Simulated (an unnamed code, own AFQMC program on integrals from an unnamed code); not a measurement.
# GeH₂O (singlet): quantum Monte Carlo beside coupled cluster at distance Ge1–O2 = 3.867 Å, cc-pVDZ

How near does AFQMC come to the top of the ladder for GeH₂O (singlet)?

Method: cc-pVDZ, frozen cores; program: unnamed code, Gaussian basis, and an in-house AFQMC program on its integrals; all values are calculated.

To be run: PBE (unrestricted); r2SCAN (unrestricted); PBE0 (unrestricted); B3LYP (unrestricted); wB97M-V (unrestricted); B2PLYP (unrestricted); CCSD(T) on RHF; CCSDT(Q) on RHF; Phaseless AFQMC, single-determinant trial on RHF; UHF; CCSD(T) on UHF; CCSDT(Q) on UHF; Phaseless AFQMC, CISD trial on UHF; Phaseless AFQMC, single-determinant trial on UHF.

3 further runs of the same task are left out: 3 that didn't finish.

### 1 The geometry

The geometry derives from a PBE0/def2-TZVP stationary point (not a proven minimum). One bond is set to the value named and the two fragments are kept rigid. No spin-orbit coupling is included. The filled d shell of Ge may be among the frozen orbitals whatever the setting's name suggests; the logs give the count.

4 atoms, charge 0, spin multiplicity 1.

Atoms are counted from 1 here; the program's logs count them from 0.

Bond lengths: Ge1–H3 1.599 Å, O2–H4 0.961 Å.

### 2 PBE (unrestricted)

Input file in.yaml:

```yaml
crystal:
  periodic: [false, false, false]
  atoms:
    - {symbol: Ge, position_ang: [0.000000, -0.087878, 0.723382]}
    - {symbol: O, position_ang: [0.000000, 0.337241, -3.120179]}
    - {symbol: H, position_ang: [0.000000, 1.493049, 0.963796]}
    - {symbol: H, position_ang: [0.000000, -0.513059, -3.568611]}
basis:
  gaussian: {orbitals: cc-pVDZ}
magnetization: {spin_polarized: true, initial_magnetization: 0}
hamiltonian: {xc: {name: PBE}}
output: {orbitals: {seedname: orbitals}}
```

Command:

```sh
$ dft run in.yaml --threads 1 --pin off --events-out ev --progress --plain --max-ram 1382MiB
```

Standard output:

```text
Functional definition: PBE
  name "PBE"
  cite "Perdew, Burke & Ernzerhof, Phys. Rev. Lett. 77, 3865 (1996) doi:10.1103/PhysRevLett.77.3865"
  parent pbe
  parameter kappa = 0.804
  parameter beta = 0.06672455060314922
  exchange = pbe_x(kappa = kappa, mu = beta*pi^2/3)
  correlation = pbe_c(beta = beta)
626 factors; their error is unknown
mean field evaluation 1: about -58568.4861 eV, gradient 5.0e1 eV
mean field evaluation 2: about -58264.4545 eV, gradient 1.2e2 eV
mean field evaluation 4: about -58485.5143 eV, gradient 8.3e1 eV
mean field evaluation 8: about -58574.9298 eV, gradient 2.9e1 eV
mean field evaluation 16: about -58581.4619 eV, gradient 2.0e-5 eV
mean field evaluation 32: about -58581.7147 eV, gradient 6.8e-1 eV
mean field evaluation 64: about -58572.2473 eV, gradient 3.3e1 eV
mean field evaluation 96: about -58581.6597 eV, gradient 8.0e-1 eV
mean field evaluation 128: about -58581.3496 eV, gradient 5.5e-1 eV
mean field evaluation 160: about -58581.2585 eV, gradient 6.3e0 eV
mean field evaluation 192: about -58575.2433 eV, gradient 2.7e1 eV
mean field evaluation 224: about -58577.6997 eV, gradient 4.1e0 eV
mean field -58581.72826290 eV, -2152.8388055400 hartree, gradient 6.1e-6 eV, S^2 0.680834; 19 other end points of the search recorded, 0 dependent functions left out
reference -58581.72829339 eV, -2152.8388066605 hartree; 21, 21 occupied and 30, 30 virtual orbitals, 626 factors
Total energy: -58581.72829339 eV, -2152.8388066605 hartree
```

Wall time 11 s (1 thread of Intel Xeon 6975P-C (Granite Rapids), shared host).

From the report: ⟨S²⟩ of the determinant 0.681 (pure singlet: 0.00). The determinant is far from a pure spin state, so its energy mixes those of several spin states (harmless only where they are near-degenerate, as at dissociation).

### 3 r2SCAN (unrestricted)

Edit in.yaml of step 2 so:

```diff
@@ -10,3 +10,2 @@
 magnetization: {spin_polarized: true, initial_magnetization: 0}
-hamiltonian: {xc: {name: PBE}}
-output: {orbitals: {seedname: orbitals}}
+hamiltonian: {xc: {name: r2SCAN}}
```

Same command.

Standard output, cut to the lines that bear on the results:

```text
Functional definition: r2SCAN
  name "r2SCAN"
  cite "Furness, Kaplan, Ning, Perdew & Sun, J. Phys. Chem. Lett. 11, 8208 (2020) doi:10.1021/acs.jpclett.0c02405"
  cite "Furness, Kaplan, Ning, Perdew & Sun, J. Phys. Chem. Lett. 11, 9248 (2020) doi:10.1021/acs.jpclett.0c03077"
  parent r2scan
[...]
626 factors; their error is unknown
[...]
mean field -58591.08090558 eV, -2153.1825088191 hartree, gradient 2.5e-6 eV, S^2 0.856174; 17 other end points of the search recorded, 0 dependent functions left out
reference -58591.08091587 eV, -2153.1825091974 hartree; 21, 21 occupied and 30, 30 virtual orbitals, 626 factors
Total energy: -58591.08091587 eV, -2153.1825091974 hartree
```

Wall time 31 s (1 thread of Intel Xeon 6975P-C (Granite Rapids), shared host).

From the report: ⟨S²⟩ of the determinant 0.856 (pure singlet: 0.00). The determinant is far from a pure spin state, so its energy mixes those of several spin states (harmless only where they are near-degenerate, as at dissociation).

### 4 PBE0 (unrestricted)

Edit in.yaml of step 3 so:

```diff
@@ -10,2 +10,3 @@
 magnetization: {spin_polarized: true, initial_magnetization: 0}
-hamiltonian: {xc: {name: r2SCAN}}
+hamiltonian: {xc: {name: PBE0}}
+output: {orbitals: {seedname: orbitals}}
```

The command is unchanged.

Standard output, cut to the lines that bear on the results:

```text
Functional definition: PBE0
  name "PBE0"
  cite "Adamo & Barone, J. Chem. Phys. 110, 6158 (1999) doi:10.1063/1.478522"
  cite "Perdew, Burke & Ernzerhof, Phys. Rev. Lett. 77, 3865 (1996) doi:10.1103/PhysRevLett.77.3865"
  parent pbe
[...]
550 factors; integrals over basis functions are off by at most 1.1e-3 eV
[...]
mean field -58583.10791806 eV, -2152.8895069319 hartree, gradient 4.8e-6 eV, S^2 0.907886; 8 other end points of the search recorded, 0 dependent functions left out
reference -58583.10794161 eV, -2152.8895077972 hartree; 21, 21 occupied and 30, 30 virtual orbitals, 550 factors
Total energy: -58583.10794161 eV, -2152.8895077972 hartree
```

Run time: 6 s. Hardware: 1 thread of Intel Xeon 6975P-C (Granite Rapids), shared host.

From the report: ⟨S²⟩ of the determinant 0.908 (pure singlet: 0.00). The determinant is far from a pure spin state, so its energy mixes those of several spin states (harmless only where they are near-degenerate, as at dissociation).

### 5 B3LYP (unrestricted)

Edit in.yaml of step 4 so:

```diff
@@ -10,3 +10,2 @@
 magnetization: {spin_polarized: true, initial_magnetization: 0}
-hamiltonian: {xc: {name: PBE0}}
-output: {orbitals: {seedname: orbitals}}
+hamiltonian: {xc: {name: B3LYP}}
```

The command is unchanged.

Standard output, cut to the lines that bear on the results:

```text
Functional definition: B3LYP
  name "B3LYP"
  cite "Stephens, Devlin, Chabalowski & Frisch, J. Phys. Chem. 98, 11623 (1994) doi:10.1021/j100096a001"
  cite "Becke, Phys. Rev. A 38, 3098 (1988) doi:10.1103/PhysRevA.38.3098"
  cite "Lee, Yang & Parr, Phys. Rev. B 37, 785 (1988) doi:10.1103/PhysRevB.37.785"
  cite "Vosko, Wilk & Nusair, Can. J. Phys. 58, 1200 (1980) doi:10.1139/p80-159"
[...]
550 factors; integrals over basis functions are off by at most 1.1e-3 eV
[...]
mean field -58593.90414279 eV, -2153.2862608728 hartree, gradient 3.0e-6 eV, S^2 0.852848; 8 other end points of the search recorded, 0 dependent functions left out
reference -58593.90435033 eV, -2153.2862684998 hartree; 21, 21 occupied and 30, 30 virtual orbitals, 550 factors
Total energy: -58593.90435033 eV, -2153.2862684998 hartree
```

Wall time 7.5 s (1 thread of Intel Xeon 6975P-C (Granite Rapids), shared host).

From the report: ⟨S²⟩ of the determinant 0.853 (pure singlet: 0.00). The determinant is far from a pure spin state, so its energy mixes those of several spin states (harmless only where they are near-degenerate, as at dissociation).

### 6 wB97M-V (unrestricted)

Edit in.yaml of step 5 so:

```diff
@@ -10,2 +10,3 @@
 magnetization: {spin_polarized: true, initial_magnetization: 0}
-hamiltonian: {xc: {name: B3LYP}}
+hamiltonian: {xc: {name: wB97M-V}}
+output: {orbitals: {seedname: orbitals}}
```

Launched as before.

Standard output, cut to the lines that bear on the results:

```text
Functional definition: wB97M-V
  name "wB97M-V"
  cite "Mardirossian & Head-Gordon, J. Chem. Phys. 144, 214110 (2016) doi:10.1063/1.4952647"
  cite "Becke, J. Chem. Phys. 107, 8554 (1997) doi:10.1063/1.475007"
  cite "Vydrov & Van Voorhis, J. Chem. Phys. 133, 244103 (2010) doi:10.1063/1.3521275"
  # Of w^i u^j: cxij and so on, Table III.
[...]
  gx(w, u) = 1 - cx + cx01*u + cx10*w
  gss(w, u) = css00 + css04*u^4 + css10*w + css20*w^2 + css43*w^4*u^3
  gos(w, u) = cos00 + cos10*w + (cos20 + cos21*u)*w^2 + (cos60 + cos61*u)*w^6
[...]
      + integral(e_c_pw_mod_opposite_spin*gos(b97_w_opposite, b97_u_opposite)) + vv10(b, c)
550 factors; integrals over basis functions are off by at most 1.1e-3 eV
147 factors; integrals over basis functions are off by at most 1.6e-5 eV
[...]
mean field -58588.53764397 eV, -2153.0890456788 hartree, gradient 2.2e-6 eV, S^2 1.002156; 6 other end points of the search recorded, 0 dependent functions left out
reference -58588.53767722 eV, -2153.0890469008 hartree; 21, 21 occupied and 30, 30 virtual orbitals, 550 factors
Total energy: -58588.53767722 eV, -2153.0890469008 hartree
```

Run time: 49 s. Hardware: 1 thread of Intel Xeon 6975P-C (Granite Rapids), shared host; peak memory 0.26 GiB.

From the report: ⟨S²⟩ of the determinant 1.002 (pure singlet: 0.00). The determinant is far from a pure spin state, so its energy mixes those of several spin states (harmless only where they are near-degenerate, as at dissociation).

### 7 B2PLYP (unrestricted)

Edit in.yaml of step 6 so:

```diff
@@ -10,3 +10,3 @@
 magnetization: {spin_polarized: true, initial_magnetization: 0}
-hamiltonian: {xc: {name: wB97M-V}}
-output: {orbitals: {seedname: orbitals}}
+hamiltonian: {xc: {name: B2PLYP}}
+correlation: {electrons: outside_noble_gas}
```

The command is unchanged.

Standard output, cut to the lines that bear on the results:

```text
Functional definition: B2PLYP
  name "B2PLYP"
  cite "Grimme, J. Chem. Phys. 124, 034108 (2006) doi:10.1063/1.2148954"
  cite "Becke, Phys. Rev. A 38, 3098 (1988) doi:10.1103/PhysRevA.38.3098"
  cite "Lee, Yang & Parr, Phys. Rev. B 37, 785 (1988) doi:10.1103/PhysRevB.37.785"
[...]
550 factors; integrals over basis functions are off by at most 1.1e-3 eV
[...]
mean field -58577.50252764 eV, -2152.6835126334 hartree, gradient 2.2e-8 eV, S^2 1.006076; 13 other end points of the search recorded, 0 dependent functions left out
15 core orbitals not correlated: weight in the atoms' cores, before any rotation towards them, 0.999 or more for the frozen orbitals, at most 0.000 for the correlated occupied ones
reference -58577.50265860 eV, -2152.6835174462 hartree; 6, 6 occupied and 30, 30 virtual orbitals, 550 factors
second order -6.92632458 eV of doubles, -0.00000000 eV of singles
Total energy: -58579.37276624 eV, -2152.7522426343 hartree
```

Run time: 14 s. Hardware: 1 thread of Intel Xeon 6975P-C (Granite Rapids), shared host.

From the report: ⟨S²⟩ of the determinant 1.006 (pure singlet: 0.00). The determinant is far from a pure spin state, so its energy mixes those of several spin states (harmless only where they are near-degenerate, as at dissociation).

### 8 CCSD(T) on RHF

Edit in.yaml of step 7 so:

```diff
@@ -9,4 +9,3 @@
   gaussian: {orbitals: cc-pVDZ}
-magnetization: {spin_polarized: true, initial_magnetization: 0}
-hamiltonian: {xc: {name: B2PLYP}}
-correlation: {electrons: outside_noble_gas}
+magnetization: {spin_polarized: false}
+correlation: {method: ccsd_t, electrons: outside_noble_gas, hamiltonian_folder: ham}
```

Launched as before.

Standard output, cut to the lines that bear on the results:

```text
Functional definition: HF
  name "HF"
  cite "Fock, Z. Phys. 61, 126 (1930) doi:10.1007/BF01340294"
  parent pbe
[...]
550 factors; integrals over basis functions are off by at most 1.1e-3 eV
[...]
mean field -58534.96532132 eV, -2151.1202991338 hartree, gradient 1.8e-6 eV, S^2 0.000000; 0 other end points of the search recorded, 0 dependent functions left out; unrestricted orbitals would lower it
[...]
unrestricted determinant -58538.76533561 eV, -2151.2599470834 hartree, S^2 1.0159
15 core orbitals not correlated: weight in the atoms' cores, before any rotation towards them, 1.000 or more for the frozen orbitals, at most 0.000 for the correlated occupied ones
reference -58534.96532132 eV, -2151.1202991338 hartree; 6, 6 occupied and 30, 30 virtual orbitals, 550 factors
second order -8.69726277 eV of doubles, -0.00000000 eV of singles
cycle   1  -8.07047659 eV  change   -9.3e-1 eV  update   1.6e-1
[...]
cycle  20  -9.71811193 eV  change    3.0e-6 eV  update   3.1e-6
perturbative correction -1.69969411 eV, -0.0624626064 hartree
WARN: the results are in doubt because among natural orbitals full CI differs from the method by +0.290 eV
Total energy: -58546.38312735 eV, -2151.5398957664 hartree
In doubt: among natural orbitals full CI differs from the method by +0.290 eV
```

Wall time 7 s (1 thread of Intel Xeon 6975P-C (Granite Rapids), shared host).

From the report: correlation -11.4178 eV; T1 0.115; largest double amplitude 0.70. Mind the lines of doubt at the end of the log.

This run also writes the integrals to the folder ham.

### 9 CCSDT(Q) on RHF

Edit in.yaml of step 8 so:

```diff
@@ -10,2 +10,2 @@
 magnetization: {spin_polarized: false}
-correlation: {method: ccsd_t, electrons: outside_noble_gas, hamiltonian_folder: ham}
+correlation: {method: ccsdt_q, electrons: outside_noble_gas}
```

The command is unchanged.

Standard output, cut to the lines that bear on the results:

```text
Functional definition: HF
  name "HF"
  cite "Fock, Z. Phys. 61, 126 (1930) doi:10.1007/BF01340294"
  parent pbe
[...]
902 factors; integrals over basis functions are off by at most 1.5e-7 eV
[...]
mean field -58534.96536096 eV, -2151.1203005909 hartree, gradient 2.1e-6 eV, S^2 0.000000; 2 other end points of the search recorded, 0 dependent functions left out; unrestricted orbitals would lower it
[...]
unrestricted determinant -58538.76537557 eV, -2151.2599485519 hartree, S^2 1.0159
15 core orbitals not correlated: weight in the atoms' cores, before any rotation towards them, 1.000 or more for the frozen orbitals, at most 0.000 for the correlated occupied ones
reference -58534.96536096 eV, -2151.1203005909 hartree; 6, 6 occupied and 30, 30 virtual orbitals, 902 factors
second order -8.69729924 eV of doubles, -0.00000000 eV of singles
cycle   1  -8.07049249 eV  change   -9.3e-1 eV  update   1.6e-1
[...]
cycle  49  -10.52834472 eV  change   -2.2e-7 eV  update   1.2e-7
perturbative correction -0.15610456 eV, -0.0057367367 hartree
WARN: these amplitudes may be one of several solutions (largest doubles amplitude 0.94, level shift 10.88 eV)
Total energy: -58545.64981024 eV, -2151.5129468595 hartree
```

Run time: 22 s. Hardware: 1 thread of Intel Xeon 6975P-C (Granite Rapids), shared host; peak memory 0.25 GiB.

From the report: correlation -10.6844 eV; T1 0.135; largest double amplitude 0.94. The report flags that the cluster equations may have other roots.

### 10 Phaseless AFQMC, single-determinant trial on RHF

It reads the integrals that the CCSD(T) run on this determinant wrote.

Command:

```sh
$ afqmc ham --method phaseless --trial hf --walkers 120 --populations 1 --least-time 40 --time-step 0.005 --steps-per-block 20 --equilibration-blocks 160 --max-blocks 600 --target-error 0.00252 --factor-cut 1e-05 --seed 2722 --taylor-order 6
```

Standard output:

```text
orbitals 36  electrons 6 6  factors 246 of 550
reference energy -2151.12029913 Eh
CCSD correlation -0.35713360 Eh in 20 cycles, weight of the determinant in the CISD state 0.5626
energy of the start -2151.120299 Eh
 block  time / (1/Eh)  mean weight  energy / Eh
     1     0.100  1.0019  -2151.216226
     2     0.200  1.0033  -2151.268958
     3     0.300  1.0013  -2151.313857
     4     0.400  1.0051  -2151.333285
     5     0.500  1.0016  -2151.351413
     6     0.600  0.9996  -2151.379732
     7     0.700  0.9995  -2151.377664
     8     0.800  1.0011  -2151.416287
     9     0.900  1.0015  -2151.416879
    10     1.000  1.0005  -2151.409038
    20     2.000  1.0015  -2151.476851
    39     3.900  1.0001  -2151.410665
    58     5.800  0.9983  -2151.471616
    77     7.700  1.0016  -2151.546251
    96     9.600  1.0021  -2151.466209
   115    11.500  1.0022  -2151.444932
   134    13.400  0.9988  -2151.489911
   153    15.300  1.0010  -2151.657707
   172    17.200  0.9991  -2151.465331
   191    19.100  0.9989  -2151.448341
   210    21.000  1.0039  -2151.512725
   229    22.900  1.0000  -2151.512520
   248    24.800  0.9968  -2151.479844
   267    26.700  1.0007  -2151.522691
   286    28.600  0.9984  -2151.463900
   305    30.500  1.0015  -2151.416188
   324    32.400  1.0016  -2151.469161
   343    34.300  1.0008  -2151.464858
   362    36.200  1.0010  -2151.448427
   381    38.100  1.0016  -2151.455453
   400    40.000  1.0001  -2151.439574
   419    41.900  1.0019  -2151.425089
   438    43.800  0.9994  -2151.438646
   457    45.700  1.0023  -2151.432286
   476    47.600  0.9985  -2151.405676
   495    49.500  1.0021  -2151.494256
   514    51.400  1.0006  -2151.500259
   533    53.300  1.0004  -2151.402540
   552    55.200  0.9989  -2151.463728
   571    57.100  1.0017  -2151.522986
   590    59.000  0.9981  -2151.442699
   609    60.900  0.9988  -2151.477642
   628    62.800  0.9992  -2151.449404
   647    64.700  1.0002  -2151.469863
   666    66.600  0.9992  -2151.490761
   685    68.500  1.0006  -2151.483437
   704    70.400  0.9999  -2151.419818
   723    72.300  0.9993  -2151.526115
   742    74.200  1.0021  -2151.490851
blocks merged  error / Eh  count
     1  0.001497  600
     2  0.001884  300
     4  0.002314  150
     8  0.002529  75
    16  0.002541  37
    32  0.002682  18
    64  0.002628  9
energy -2151.458192 +/- 0.002682 Eh
```

Energy -58544.1599 ± 0.0730 eV. Caveats: constraint bias not in the error; large difference.

### 11 UHF

Edit in.yaml of step 9 so:

```diff
@@ -9,3 +9,4 @@
   gaussian: {orbitals: cc-pVDZ}
-magnetization: {spin_polarized: false}
-correlation: {method: ccsdt_q, electrons: outside_noble_gas}
+magnetization: {spin_polarized: true, initial_magnetization: 0}
+hamiltonian: {xc: hf}
+output: {orbitals: {seedname: orbitals}}
```

Command:

```sh
$ dft run in.yaml --threads 1 --pin off --events-out ev --progress --plain --max-ram 1382MiB
```

Standard output, cut to the lines that bear on the results:

```text
Functional definition: HF
  name "HF"
  cite "Fock, Z. Phys. 61, 126 (1930) doi:10.1007/BF01340294"
  parent pbe
[...]
550 factors; integrals over basis functions are off by at most 1.1e-3 eV
[...]
mean field -58538.76533561 eV, -2151.2599470836 hartree, gradient 2.2e-6 eV, S^2 1.015893; 7 other end points of the search recorded, 0 dependent functions left out
reference -58538.76533561 eV, -2151.2599470836 hartree; 21, 21 occupied and 30, 30 virtual orbitals, 550 factors
Total energy: -58538.76533561 eV, -2151.2599470836 hartree
```

Wall time 5 s (1 thread of Intel Xeon 6975P-C (Granite Rapids), shared host).

From the report: ⟨S²⟩ of the determinant 1.016 (pure singlet: 0.00). The determinant is far from a pure spin state, so its energy mixes those of several spin states (harmless only where they are near-degenerate, as at dissociation).

### 12 CCSD(T) on UHF

Edit in.yaml of step 11 so:

```diff
@@ -10,3 +10,2 @@
 magnetization: {spin_polarized: true, initial_magnetization: 0}
-hamiltonian: {xc: hf}
-output: {orbitals: {seedname: orbitals}}
+correlation: {method: ccsd_t, electrons: outside_noble_gas, hamiltonian_folder: ham}
```

The command is unchanged.

Standard output, cut to the lines that bear on the results:

```text
Functional definition: HF
  name "HF"
  cite "Fock, Z. Phys. 61, 126 (1930) doi:10.1007/BF01340294"
  parent pbe
[...]
550 factors; integrals over basis functions are off by at most 1.1e-3 eV
[...]
mean field -58538.76533561 eV, -2151.2599470836 hartree, gradient 2.3e-6 eV, S^2 1.015893; 29 other end points of the search recorded, 0 dependent functions left out
determinant -58538.76533561 eV, -2151.2599470836 hartree, with singles and doubles -58545.46427250 eV, -2151.5061284734 hartree
determinant -58538.71531527 eV, -2151.2581088698 hartree, with singles and doubles -58545.41062194 eV, -2151.5041568515 hartree
determinant -58538.69138335 eV, -2151.2572293879 hartree, with singles and doubles -58545.40256819 eV, -2151.5038608819 hartree
determinant -58538.64992091 eV, -2151.2557056715 hartree, with singles and doubles -58545.35453044 eV, -2151.5020955271 hartree
[...]
determinant -58538.76533561 eV, -2151.2599470836 hartree, with singles and doubles -58545.46461003 eV, -2151.5061408774 hartree
determinant -58538.71531527 eV, -2151.2581088698 hartree, with singles and doubles -58545.41064973 eV, -2151.5041578728 hartree
determinant -58538.69138335 eV, -2151.2572293879 hartree, with singles and doubles -58545.40355368 eV, -2151.5038970978 hartree
determinant -58538.64992091 eV, -2151.2557056715 hartree, with singles and doubles -58545.35458135 eV, -2151.5020973980 hartree
15 core orbitals not correlated: weight in the atoms' cores, before any rotation towards them, 1.000 or more for the frozen orbitals, at most 0.000 for the correlated occupied ones
reference -58538.76533561 eV, -2151.2599470836 hartree; 6, 6 occupied and 30, 30 virtual orbitals, 550 factors
second order -5.71399077 eV of doubles, -0.00000000 eV of singles
cycle   1  -6.69927421 eV  change    2.1e-7 eV  update   4.0e-6
perturbative correction -0.08684001 eV, -0.0031913114 hartree
Total energy: -58545.55144983 eV, -2151.5093321813 hartree
```

Run time: 25 s. Hardware: 1 thread of Intel Xeon 6975P-C (Granite Rapids), shared host.

From the report: ⟨S²⟩ of the determinant 1.016 (pure singlet: 0.00); correlation -6.7861 eV; T1 0.010; largest double amplitude 0.07. The determinant is far from a pure spin state, so its energy mixes those of several spin states (harmless only where they are near-degenerate, as at dissociation).

This run also writes the integrals to the folder ham.

[end of part 1 of 2]
